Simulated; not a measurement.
# K3ScF6: a K vacancy

Aim: put a K vacancy into a supercell of K3ScF6, relax it, and see where its spin, its levels and any extra charge sit.

Program: an electronic-structure code. Level of theory: DFT PBE, scalar-relativistic, plane waves, PAW. These are calculated values, not measurements.

### 1 The system as given

Symmetry: Fm-3m, No. 225, cubic system. Conventional cell: a = 8.953 Å, b = 8.953 Å, c = 8.953 Å, α = 90.00°, β = 90.00°, γ = 90.00°. K (site symmetry -43m) is surrounded by 12 F at 3.17 Å. K (site symmetry m-3m) is surrounded by 6 F at 2.47 Å. Sc (site symmetry m-3m) is surrounded by 6 F at 2.01 Å. F (site symmetry 4mm) has 1 Sc at 2.01 Å and 1 K at 2.47 Å as nearest neighbours.

Coordinates:

```cif
data_structure
_symmetry_space_group_name_H-M 'Fm-3m'
_symmetry_Int_Tables_number 225
_cell_length_a 8.9533
_cell_length_b 8.9533
_cell_length_c 8.9533
_cell_angle_alpha 90.000
_cell_angle_beta 90.000
_cell_angle_gamma 90.000
_cell_volume 717.70
loop_
_atom_site_label
_atom_site_type_symbol
_atom_site_symmetry_multiplicity
_atom_site_Wyckoff_symbol
_atom_site_fract_x
_atom_site_fract_y
_atom_site_fract_z
_atom_site_occupancy
K1 K 8 c 0.25000 0.25000 0.75000 1
K2 K 4 b 0.00000 0.00000 0.50000 1
Sc1 Sc 4 a 0.00000 0.00000 0.00000 1
F1 F 24 e 0.22457 0.00000 0.00000 1
```

The runs take a perfect supercell of 40 atoms; the defect goes to fractional position (0.750, 0.750, 0.750).

### 2 The perfect supercell

Contents of input.yaml:

```yaml
crystal:
  lattice:
    - [8.953266, 0.0, 0.0]
    - [0.0, 8.953266, 0.0]
    - [0.0, 0.0, 8.953266]
  atoms:
    - { symbol: K, position: [0.75, 0.75, 0.75] }
    - { symbol: K, position: [0.25, 0.25, 0.75] }
    - { symbol: K, position: [0.25, 0.75, 0.25] }
    - { symbol: K, position: [0.75, 0.25, 0.25] }
    - { symbol: K, position: [0.25, 0.25, 0.25] }
    - { symbol: K, position: [0.75, 0.75, 0.25] }
    - { symbol: K, position: [0.75, 0.25, 0.75] }
    - { symbol: K, position: [0.25, 0.75, 0.75] }
    - { symbol: K, position: [0.5, 0.5, 0.5] }
    - { symbol: K, position: [0.0, 0.0, 0.5] }
    - { symbol: K, position: [0.0, 0.5, 0.0] }
    - { symbol: K, position: [0.5, 0.0, 0.0] }
    - { symbol: Sc, position: [0.0, 0.0, 0.0] }
    - { symbol: Sc, position: [0.5, 0.5, 0.0] }
    - { symbol: Sc, position: [0.5, 0.0, 0.5] }
    - { symbol: Sc, position: [0.0, 0.5, 0.5] }
    - { symbol: F, position: [0.22457, 0.5, 0.5] }
    - { symbol: F, position: [0.72457, 0.0, 0.5] }
    - { symbol: F, position: [0.72457, 0.5, 0.0] }
    - { symbol: F, position: [0.22457, 1.0, 1.0] }
    - { symbol: F, position: [0.5, 0.5, 0.22457] }
    - { symbol: F, position: [1.0, 1.0, 0.22457] }
    - { symbol: F, position: [0.0, 0.5, 0.72457] }
    - { symbol: F, position: [0.5, 0.0, 0.72457] }
    - { symbol: F, position: [0.77543, 0.5, 0.5] }
    - { symbol: F, position: [0.27543, 1.0, 0.5] }
    - { symbol: F, position: [0.27543, 0.5, 1.0] }
    - { symbol: F, position: [0.77543, 0.0, 0.0] }
    - { symbol: F, position: [0.5, 0.22457, 0.5] }
    - { symbol: F, position: [0.0, 0.72457, 0.5] }
    - { symbol: F, position: [1.0, 0.22457, 1.0] }
    - { symbol: F, position: [0.5, 0.72457, 0.0] }
    - { symbol: F, position: [0.5, 0.77543, 0.5] }
    - { symbol: F, position: [1.0, 0.27543, 0.5] }
    - { symbol: F, position: [0.0, 0.77543, 0.0] }
    - { symbol: F, position: [0.5, 0.27543, 1.0] }
    - { symbol: F, position: [0.5, 0.5, 0.77543] }
    - { symbol: F, position: [0.0, 0.0, 0.77543] }
    - { symbol: F, position: [1.0, 0.5, 0.27543] }
    - { symbol: F, position: [0.5, 1.0, 0.27543] }
basis:
  ecutwfc: 420
  fft_grid_basis: typed
kpoints:
  mp_grid: { grid: [2, 2, 2] }
hamiltonian:
  xc: pbe
scf:
  occupations: { method: gaussian, width: 0.05 }
output:
  forces: true
  stress: false
  eigenvalues: true
  bader: false
  write_density: true
  volumetric_format: npy
```

Run with:

```sh
$ dft run input.yaml --threads 4 --pin off --max-ram 10240MiB --backend cpu --events-out ev --progress --plain --runs-dir out
```

What it wrote (excerpt; [...] marks lines left out):

```text
Warning: RAYON_NUM_THREADS=4 ignored (pool sized by the plan → 4); use --threads N
[...]
Pseudopotentials: kind: paw
Pseudopotential: K, paw, valence charge 9, recommended cutoff 420 eV (normal), K.paw
Pseudopotential: Sc, paw, valence charge 11, recommended cutoff 420 eV (normal), Sc.paw
Pseudopotential: F, paw, valence charge 7, recommended cutoff 420 eV (normal), F.paw
Functional definition: PBE
[...]
Crystal: 40 atoms, lattice volume = 717.703 Å³
Basis set: ecut = 420 eV, 13949 PW (Γ), exchange–correlation on 120×120×120 points (8 copies of the dense FFT grid, shifted against one another)
Bands: 200, of which v1, the nominal top of the filled ones, is band 160 counted from 1 (159 counted from 0)
[...]
SCF iter   7: F=-46461.508906 eV  HF=-46461.508906 eV  |F-HF|=2.30e-9  |Δ(HF+E_count)|=   3.03e-7  Δρ=9.18e-7  dr2=3.70e-9  ethr=3.13e-11  ⟨swp⟩=9.8  Hψ=2671  notcnv=0
[...]
SCF converged after 7 iterations
Free energy (F): -46461.508906 eV
[...]
E sigma→0 (E₀):  -46461.508906 eV
Fermi energy:    4.182172 eV
[...]
--- Forces (eV/Å), atoms counted from 1 ---
  atom   1  K     -0.00000000     0.00000000     0.00000000
  atom   2  K     -0.00000000     0.00000000    -0.00000000
  atom   3  K     -0.00000000     0.00000000    -0.00000000
  atom   4  K     -0.00000000     0.00000000     0.00000000
  atom   5  K     -0.00000000    -0.00000000    -0.00000000
  atom   6  K     -0.00000000     0.00000000    -0.00000000
  atom   7  K     -0.00000000     0.00000000     0.00000000
  atom   8  K     -0.00000000    -0.00000000     0.00000000
[...]
--- Band table (eV) ---
[...]
```

Run time: 9.8 s. Hardware: 4 threads of Arm Neoverse V1, shared host; peak memory 2.5 GiB.

[end of part 1 of 4]
